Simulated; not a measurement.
**GaIr: single points about a listed cell**

Aim: see how energy, forces, stress and gap of GaIr answer to moves of single atoms, random distortions, swapped elements, other functionals. Nothing is relaxed unless a step says so.

Method: DFT PBEsol, scalar-relativistic, plane waves, PAW.

2 further runs of the same task are left out: 1 that didn't finish, 1 set aside as unsound or not needed.

### Step 1. The structure to begin with

Symmetry: Pm-3m, No. 221, cubic system. The conventional cell has a = 3.004 Å, b = 3.004 Å, c = 3.004 Å, α = 90.00°, β = 90.00°, γ = 90.00°. Around Ga (site symmetry m-3m) lie 8 Ir at 2.60 Å. Around Ir (site symmetry m-3m) lie 8 Ga at 2.60 Å.

As a file:

```cif
data_structure
_symmetry_space_group_name_H-M 'Pm-3m'
_symmetry_Int_Tables_number 221
_cell_length_a 3.0040
_cell_length_b 3.0040
_cell_length_c 3.0040
_cell_angle_alpha 90.000
_cell_angle_beta 90.000
_cell_angle_gamma 90.000
_cell_volume 27.11
loop_
_atom_site_label
_atom_site_type_symbol
_atom_site_symmetry_multiplicity
_atom_site_Wyckoff_symbol
_atom_site_fract_x
_atom_site_fract_y
_atom_site_fract_z
_atom_site_occupancy
Ga1 Ga 1 a 0.00000 0.00000 0.00000 1
Ir1 Ir 1 b 0.50000 0.50000 0.50000 1
```

The structure comes from the Crystallography Open Database.

### Step 2. Functional and cell changed: PBE

What differs from the listed cell: strain xx, yy, zz, yz, xz, xy = +4.7, +4.7, +4.7, +0.0, +0.0, +0.0 %.

The input, input.yaml:

```yaml
crystal:
  lattice:
    - [3.1456386, 0.0, 0.0]
    - [0.0, 3.1456386, 0.0]
    - [0.0, 0.0, 3.1456386]
  atoms:
    - { symbol: Ga, position: [0.0, 0.0, 0.0] }
    - { symbol: Ir, position: [0.5, 0.5, 0.5] }
basis:
  ecutwfc: 420
kpoints:
  mp_grid: { grid: [14, 14, 14] }
hamiltonian:
  xc: pbe
scf:
  occupations: { method: gaussian, width: 0.1 }
output:
  forces: true
  stress: true
  eigenvalues: true
```

Launch:

```
> dft run input.yaml --threads 1 --pin off --max-ram 1331MiB --backend cpu --events-out ev --progress --plain --runs-dir out
```

Log (excerpt; [...] marks lines left out):

```text
Warning: RAYON_NUM_THREADS=1 ignored (pool sized by the plan → 1); use --threads N
[...]
Pseudopotentials: kind: paw
Pseudopotential: Ga, paw, valence charge 13, recommended cutoff 420 eV (normal), Ga.paw
Pseudopotential: Ir, paw, valence charge 17, recommended cutoff 420 eV (normal), Ir.paw
Functional definition: PBE
[...]
Crystal: 2 atoms, lattice volume = 31.126 Å³
Basis set: ecut = 420 eV, 619 PW (Γ), exchange–correlation on 48×48×48 points (8 copies of the dense FFT grid, shifted against one another)
Bands: 19, of which v1, the nominal top of the filled ones, is band 15 counted from 1 (14 counted from 0)
Symmetry: 48 space group operations
Space group: Pm-3m (ITA 221), of the structure as read, at distance tolerance 3.1e-5 Å
k-points: 120 of 2744
[...]
SCF iter   1: F=—  HF=-15718.926400 eV  |F-HF|=—  |Δ(HF+E_count)|=         —  Δρ=4.11e-3  dr2=4.31e-3  ethr=1.77e-3  ⟨swp⟩=4.5  Hψ=9164  notcnv=0
[...]
SCF iter   6: F=-15718.926281 eV  HF=-15718.926281 eV  |F-HF|=6.55e-9  |Δ(HF+E_count)|=   1.31e-7  Δρ=1.34e-5  dr2=2.13e-8  ethr=3.33e-10  ⟨swp⟩=4.4  Hψ=8419  notcnv=0
[...]
SCF converged after 6 iterations
Free energy (F): -15718.926281 eV
[...]
E sigma→0 (E₀):  -15718.924629 eV
Entropy (-TS):   -0.003304 eV (-1.652 meV/atom)
Fermi energy:    17.731362 eV
[...]
--- Forces (eV/Å), atoms counted from 1 ---
  atom   1  Ga    -0.00000000     0.00000000    -0.00000000
  atom   2  Ir     0.00000000     0.00000000     0.00000000
[...]
--- Stress (GPa, compression-positive) ---
      -15.051592       0.000000       0.000000
        0.000000     -15.051592       0.000000
        0.000000       0.000000     -15.051592
  P = ⅓ Tr σ = -15.0516 GPa (-150.516 kbar)
--- Band table (eV; the first three rows and the last of 120) ---
  k-point 0: bands = ["-74.4425", "-31.3103", "-31.3103", "-31.3103", "2.4613", "2.4613", "2.6315", "2.6315", "2.6315", "6.1260", "13.4140", "13.4140", "16.4693", "16.4693", "16.4693", "21.4312", "21.4312", "21.4312", "25.4046"]
[...]
```

Run time: 3.9 s. Hardware: 1 thread of an Arm CPU, shared host; peak memory 0.35 GiB.

### Step 3. A random distortion, cell strained

What differs from the listed cell: strain xx, yy, zz, yz, xz, xy = +4.1, +4.7, +4.1, -0.5, -0.1, +0.1 %; atoms moved by 0.03 Å root mean square, at most 0.03 Å.

The input, input.yaml:

```yaml
crystal:
  lattice:
    - [3.12830552, 0.00201268, -0.00384512]
    - [0.00201268, 3.1450378, -0.01502]
    - [-0.00384512, -0.01502, 3.12770472]
  atoms:
    - { symbol: Ga, position: [-0.0043275632, 0.006930759, -0.0057390146] }
    - { symbol: Ir, position: [0.5043275632, 0.493069241, 0.5057390146] }
basis:
  ecutwfc: 420
kpoints:
  mp_grid: { grid: [12, 12, 12] }
hamiltonian:
  xc: pbesol
scf:
  occupations: { method: gaussian, width: 0.1 }
output:
  forces: true
  stress: true
  eigenvalues: true
```

Launch:

```
> dft run input.yaml --threads 1 --pin off --max-ram 1331MiB --backend cpu --events-out ev --progress --plain --runs-dir out
```

Log (excerpt; [...] marks lines left out):

```text
Warning: RAYON_NUM_THREADS=1 ignored (pool sized by the plan → 1); use --threads N
[...]
[... 3 set-up lines as earlier in the session ...]
Functional definition: PBEsol
[...]
Crystal: 2 atoms, lattice volume = 30.772 Å³
Basis set: ecut = 420 eV, 619 PW (Γ), exchange–correlation on 48×48×48 points (8 copies of the dense FFT grid, shifted against one another)
Bands: 19, of which v1, the nominal top of the filled ones, is band 15 counted from 1 (14 counted from 0)
Symmetry: 1 space group operations
Space group: P1 (ITA 1), of the structure as read, at distance tolerance 3.1e-5 Å
k-points: 868 of 1728 (time reversal used)
[...]
SCF iter   1: F=—  HF=-15542.804858 eV  |F-HF|=—  |Δ(HF+E_count)|=         —  Δρ=8.39e-3  dr2=2.38e-2  ethr=1.77e-3  ⟨swp⟩=4.6  Hψ=65894  notcnv=0
[...]
SCF iter   6: F=-15542.800243 eV  HF=-15542.800243 eV  |F-HF|=9.09e-10  |Δ(HF+E_count)|=  8.55e-10  Δρ=5.55e-6  dr2=4.43e-9  ethr=3.33e-10  ⟨swp⟩=5.0  Hψ=72309  notcnv=0
[...]
SCF converged after 6 iterations
Free energy (F): -15542.800243 eV
[...]
E sigma→0 (E₀):  -15542.798716 eV
Entropy (-TS):   -0.003053 eV (-1.526 meV/atom)
Fermi energy:    17.787922 eV
[...]
--- Forces (eV/Å), atoms counted from 1 ---
  atom   1  Ga     0.07853806    -0.11242993     0.08944300
  atom   2  Ir    -0.07852590     0.11241185    -0.08942782
[...]
--- Stress (GPa, compression-positive) ---
      -20.119927      -0.198772       0.197914
       -0.198772     -20.470326       0.075542
        0.197914       0.075542     -20.098207
  P = ⅓ Tr σ = -20.2295 GPa (-202.295 kbar)
--- Band table (eV; the first three rows and the last of 868) ---
  k-point 0: bands = ["-74.4239", "-31.2579", "-31.2545", "-31.2507", "2.5847", "2.5889", "2.7637", "2.7645", "2.7667", "6.0794", "13.4009", "13.4099", "16.5248", "16.5324", "16.5640", "21.4168", "21.5588", "21.5766", "25.5894"]
[...]
```

Wall time 49 s (1 thread of an Arm CPU, shared host); peak memory 0.76 GiB.

### Step 4. Random moves and strain, cell strained

The change: strain xx, yy, zz, yz, xz, xy = -2.8, -5.1, -1.5, +0.8, +0.0, -0.3 %; atoms moved by 0.15 Å root mean square, at most 0.15 Å.

The input, input.yaml:

```yaml
crystal:
  lattice:
    - [2.9194374, -0.00943256, 0.00093124]
    - [-0.00943256, 2.84980468, 0.02406204]
    - [0.00093124, 0.02406204, 2.96038192]
  atoms:
    - { symbol: Ga, position: [-0.003005992, 0.0464780293, -0.0180026631] }
    - { symbol: Ir, position: [0.503005992, 0.4535219707, 0.5180026631] }
basis:
  ecutwfc: 420
kpoints:
  mp_grid: { grid: [12, 12, 12] }
hamiltonian:
  xc: pbesol
scf:
  occupations: { method: gaussian, width: 0.1 }
output:
  forces: true
  stress: true
  eigenvalues: true
```

Launch:

```
> dft run input.yaml --threads 1 --pin off --max-ram 1331MiB --backend cpu --events-out ev --progress --plain --runs-dir out
```

Log (excerpt; [...] marks lines left out):

```text
Warning: RAYON_NUM_THREADS=1 ignored (pool sized by the plan → 1); use --threads N
[...]
[... 4 set-up lines as earlier in the session ...]
[...]
Crystal: 2 atoms, lattice volume = 24.628 Å³
Basis set: ecut = 420 eV, 465 PW (Γ), exchange–correlation on 40×40×40 points (8 copies of the dense FFT grid, shifted against one another)
Bands: 19, of which v1, the nominal top of the filled ones, is band 15 counted from 1 (14 counted from 0)
[... 1 set-up line as earlier in the session ...]
Space group: P1 (ITA 1), of the structure as read, at distance tolerance 2.9e-5 Å
k-points: 868 of 1728 (time reversal used)
[...]
SCF iter   1: F=—  HF=-15542.270776 eV  |F-HF|=—  |Δ(HF+E_count)|=         —  Δρ=7.89e-3  dr2=9.87e-3  ethr=1.77e-3  ⟨swp⟩=4.8  Hψ=67324  notcnv=0
[...]
SCF iter   6: F=-15542.267463 eV  HF=-15542.267463 eV  |F-HF|=3.04e-8  |Δ(HF+E_count)|=   1.52e-7  Δρ=9.96e-6  dr2=3.56e-8  ethr=3.33e-10  ⟨swp⟩=4.9  Hψ=70311  notcnv=0
[...]
SCF converged after 6 iterations
Free energy (F): -15542.267463 eV
[...]
E sigma→0 (E₀):  -15542.265476 eV
Entropy (-TS):   -0.003975 eV (-1.987 meV/atom)
Fermi energy:    23.569687 eV
[...]
--- Forces (eV/Å), atoms counted from 1 ---
  atom   1  Ga     0.16066606    -2.94967673     1.84238326
  atom   2  Ir    -0.16067073     2.94966729    -1.84244645
[...]
--- Stress (GPa, compression-positive) ---
       48.398140      -0.597289       0.491554
       -0.597289      44.283369     -11.814592
        0.491554     -11.814589      48.586109
  P = ⅓ Tr σ = 47.0892 GPa (470.892 kbar)
--- Band table (eV; the first three rows and the last of 868) ---
  k-point 0: bands = ["-69.2294", "-26.1594", "-26.1483", "-26.0338", "7.5200", "7.5390", "7.8336", "7.9166", "7.9418", "9.4572", "17.3513", "17.5311", "21.6927", "21.8991", "21.9847", "27.1214", "27.4930", "28.7768", "34.1010"]
[...]
```

It took 38 s on 1 thread of an Arm CPU, shared host; peak memory 0.68 GiB.

### Step 5. A single atom displaced

Against the listed cell: atom 1 (Ga) moved by 0.38 Å.

The input, input.yaml:

```yaml
crystal:
  lattice:
    - [3.004, 0.0, 0.0]
    - [0.0, 3.004, 0.0]
    - [0.0, 0.0, 3.004]
  atoms:
    - { symbol: Ga, position: [0.0163681758, 0.0840013316, 0.0908821571] }
    - { symbol: Ir, position: [0.5, 0.5, 0.5] }
basis:
  ecutwfc: 420
kpoints:
  mp_grid: { grid: [12, 12, 12] }
hamiltonian:
  xc: pbesol
scf:
  occupations: { method: gaussian, width: 0.1 }
output:
  forces: true
  stress: true
  eigenvalues: true
  populations: true
```

Launch:

```
> dft run input.yaml --threads 1 --pin off --max-ram 1331MiB --backend cpu --events-out ev --progress --plain --runs-dir out
```

Log (excerpt; [...] marks lines left out):

```text
Warning: RAYON_NUM_THREADS=1 ignored (pool sized by the plan → 1); use --threads N
[...]
[... 4 set-up lines as earlier in the session ...]
[...]
Crystal: 2 atoms, lattice volume = 27.108 Å³
Basis set: ecut = 420 eV, 515 PW (Γ), exchange–correlation on 48×48×48 points (8 copies of the dense FFT grid, shifted against one another)
Bands: 19, of which v1, the nominal top of the filled ones, is band 15 counted from 1 (14 counted from 0)
[... 1 set-up line as earlier in the session ...]
Space group: P1 (ITA 1), of the structure as read, at distance tolerance 3.0e-5 Å
k-points: 868 of 1728 (time reversal used)
[...]
SCF converged after 6 iterations
Free energy (F): -15542.464004 eV
[...]
E sigma→0 (E₀):  -15542.462787 eV
Entropy (-TS):   -0.002434 eV (-1.217 meV/atom)
Fermi energy:    20.939465 eV
[...]
--- Forces (eV/Å), atoms counted from 1 ---
  atom   1  Ga    -0.63579155    -2.45297364    -2.54446009
  atom   2  Ir     0.63577936     2.45289761     2.54437795
[...]
--- Stress (GPa, compression-positive) ---
       24.068037       3.689859       3.855547
        3.689860      16.100441      15.900046
        3.855548      15.900046      15.208398
  P = ⅓ Tr σ = 18.4590 GPa (184.590 kbar)
--- Band table (eV; the first three rows and the last of 868) ---
  k-point 0: bands = ["-71.6269", "-28.5440", "-28.5167", "-28.4453", "5.2727", "5.2959", "5.4826", "5.5724", "5.6048", "7.8898", "15.4111", "15.4844", "19.1773", "19.3289", "19.3808", "24.9640", "25.3179", "25.3847", "29.9473"]
[...]
--- Löwdin populations: 2 sites ---
  site symbol       q [e]
     0     Ga     13.2897
     1     Ir     16.5916
  spilling = 0.003954 (of n_electrons = 30.000000)
```

It took 62 s on 1 thread of an Arm CPU, shared host; peak memory 0.69 GiB.

Per atom:

| atom | Löwdin electrons |
| --- | --- |
| Ga1 | 13.29 |
| Ir2 | 16.59 |

### Step 6. One element swapped, cell strained: Ir → Co, first probe

Against the listed cell: Co takes all sites of Ir, and lengths are scaled by 0.966 as a first guess of the size; strain xx, yy, zz, yz, xz, xy = -0.3, -0.3, -0.3, +0.0, +0.0, +0.0 %.

The input, input.yaml:

```yaml
crystal:
  lattice:
    - [2.8912794117, 0.0, 0.0]
    - [0.0, 2.8912794117, 0.0]
    - [0.0, 0.0, 2.8912794117]
  atoms:
    - { symbol: Ga, position: [0.0, 0.0, 0.0] }
    - { symbol: Co, position: [0.5, 0.5, 0.5], spin: 3.0 }
basis:
  ecutwfc: 420
kpoints:
  mp_grid: { grid: [6, 6, 6] }
hamiltonian:
  xc: pbesol
scf:
  occupations: { method: gaussian, width: 0.1 }
  lower_state_search: "off"
output:
  forces: true
  stress: true
  eigenvalues: true
  populations: true
magnetization:
  spin_polarized: true
```

Launch:

```
> dft run input.yaml --threads 1 --pin off --max-ram 1331MiB --backend cpu --events-out ev --progress --plain --runs-dir out
```

Log (excerpt; [...] marks lines left out):

```text
Warning: RAYON_NUM_THREADS=1 ignored (pool sized by the plan → 1); use --threads N
[...]
[... 2 set-up lines as earlier in the session ...]
Pseudopotential: Co, paw, valence charge 17, recommended cutoff 420 eV (normal), Co.paw
[... 1 set-up line as earlier in the session ...]
[...]
Crystal: 2 atoms, lattice volume = 24.170 Å³
Basis set: ecut = 420 eV, 461 PW (Γ), exchange–correlation on 40×40×40 points (8 copies of the dense FFT grid, shifted against one another)
Bands: 21, of which v1, the nominal top of the filled ones, is band 15 counted from 1 (14 counted from 0)
[... 1 set-up line as earlier in the session ...]
Space group: Pm-3m (ITA 221), of the structure as read, at distance tolerance 2.9e-5 Å
Magnetic group: BNS 221.92 (UNI 1594), of the structure as read, at distance tolerance 2.9e-5 Å
k-points: 20 of 216
[...]
Starting moments: Σ|m| = 3 μB on 1 of 2 sites
[...]
Absolute magnetization: 0.3028 μB (∫|ρ↑−ρ↓|, with the PAW one-centre terms)
Spin contamination: 0.0040 ħ² per cell (⟨S²⟩ above its minimum at these occupations)
Per-site moments (μB) at R_I (Å): [(-0.012860553491526544, 1.0328675857380896), (0.26114249774620885, 1.0328675857380896)]
Free energy (F): -8836.828910 eV
[...]
E sigma→0 (E₀):  -8836.825240 eV
Entropy (-TS):   -0.007340 eV (-3.670 meV/atom)
Fermi energy:    16.356740 eV
[...]
--- Forces (eV/Å), atoms counted from 1 ---
  atom   1  Ga    -0.00000000     0.00000000     0.00000000
  atom   2  Co     0.00000000    -0.00000000     0.00000000
[...]
--- Stress (GPa, compression-positive) ---
       -9.345074       0.000000       0.000000
        0.000000      -9.345074       0.000000
        0.000000       0.000000      -9.345074
  P = ⅓ Tr σ = -9.3451 GPa (-93.451 kbar)
--- Band table (eV; the first three rows and the last of 40) ---
[... band rows left out ...]
[...]
--- Löwdin populations: 2 sites ---
  site symbol       q [e]    m [muB]
     0     Ga     13.4000    -0.0278
     1     Co     16.4728     0.2584
  spilling = 0.004239 (of n_electrons = 30.000000)
```

Run time: 3.2 s. Hardware: 1 thread of an Arm CPU, shared host; peak memory 0.28 GiB.

Per atom:

| atom | moment in the atom's sphere (μB) | Löwdin electrons |
| --- | --- | --- |
| Ga1 | -0.01 | 13.40 |
| Co2 | 0.26 | 16.47 |

### Step 7. Substitution of an element, cell strained: Ir → Co

The input, input.yaml:

```yaml
crystal:
  lattice:
    - [2.8912794117, 0.0, 0.0]
    - [0.0, 2.8912794117, 0.0]
    - [0.0, 0.0, 2.8912794117]
  atoms:
    - { symbol: Ga, position: [0.0, 0.0, 0.0] }
    - { symbol: Co, position: [0.5, 0.5, 0.5], spin: 0.29 }
basis:
  ecutwfc: 420
kpoints:
  mp_grid: { grid: [14, 14, 14] }
hamiltonian:
  xc: pbesol
scf:
  occupations: { method: gaussian, width: 0.1 }
output:
  forces: true
  stress: true
  eigenvalues: true
  populations: true
magnetization:
  spin_polarized: true
```

Launch:

```
> dft run input.yaml --threads 1 --pin off --max-ram 1331MiB --backend cpu --events-out ev --progress --plain --runs-dir out
```

Log (excerpt; [...] marks lines left out):

```text
Warning: RAYON_NUM_THREADS=1 ignored (pool sized by the plan → 1); use --threads N
[...]
[... 4 set-up lines as earlier in the session ...]
[...]
Crystal: 2 atoms, lattice volume = 24.170 Å³
Basis set: ecut = 420 eV, 461 PW (Γ), exchange–correlation on 40×40×40 points (8 copies of the dense FFT grid, shifted against one another)
Bands: 20, of which v1, the nominal top of the filled ones, is band 15 counted from 1 (14 counted from 0)
[... 2 set-up lines as earlier in the session ...]
Magnetic group: BNS 221.92 (UNI 1594), of the structure as read, at distance tolerance 2.9e-5 Å
k-points: 120 of 2744
[...]
Starting moments: Σ|m| = 0.29 μB on 1 of 2 sites
[...]
Free energy (F): -8836.820789 eV
[...]
E sigma→0 (E₀):  -8836.817189 eV
Entropy (-TS):   -0.007199 eV (-3.599 meV/atom)
Fermi energy:    16.467923 eV
[...]
--- Forces (eV/Å), atoms counted from 1 ---
  atom   1  Ga     0.00000000     0.00000000    -0.00000000
  atom   2  Co     0.00000000    -0.00000000    -0.00000000
[...]
--- Stress (GPa, compression-positive) ---
       -9.500612       0.000000       0.000000
        0.000000      -9.500612       0.000000
        0.000000       0.000000      -9.500612
  P = ⅓ Tr σ = -9.5006 GPa (-95.006 kbar)
--- Band table (eV; the first three rows and the last of 240) ---
  k-point 0 ↑: bands = ["-77.9237", "-41.3671", "-41.3671", "-41.3671", "1.3661", "1.3661", "1.7021", "1.7021", "1.7021", "4.4472", "13.9082", "13.9082", "15.7402", "15.7402", "15.7402", "21.5516", "21.5516", "21.5516", "27.3552", "27.3552"]
[...]
--- Löwdin populations: 2 sites ---
  site symbol       q [e]    m [muB]
     0     Ga     13.3926    -0.0027
     1     Co     16.4797     0.0447
  spilling = 0.004258 (of n_electrons = 30.000000)
```

Wall time 15 s (1 thread of an Arm CPU, shared host); peak memory 0.38 GiB.

By site:

| atom | Löwdin electrons |
| --- | --- |
| Ga1 | 13.39 |
| Co2 | 16.48 |

### Step 8. Results

| step | case | energy (meV/atom) | pressure (GPa) | largest force (eV/Å) | gap on the mesh (eV) |
| --- | --- | --- | --- | --- | --- |
| 2 | functional and cell changed: PBE | n/a | -15.1 | 0.00 | 0.00 |
| 3 | a random distortion, cell strained | +0.0 | -20.2 | 0.16 | 0.00 |
| 4 | random moves and strain, cell strained | +266.6 | 47.1 | 3.48 | 0.00 |
| 5 | a single atom displaced | +168.0 | 18.5 | 3.59 | 0.00 |
| 7 | substitution of an element, cell strained: Ir → Co | n/a | -9.5 | 0.00 | 0.00 |

Energies are counted from step 3, with the smearing taken to zero. Other atoms or functionals have another zero of energy (n/a). A gap of 0.00 means none on the mesh at this level.

What this shows: Among the distorted cells of the listed formula and level the largest force, 3.59 eV/Å, comes in step 5, shared by 2 atoms. The distorted cells of the listed formula and level show no gap on the mesh. Spin-orbit coupling is left out for Ir.
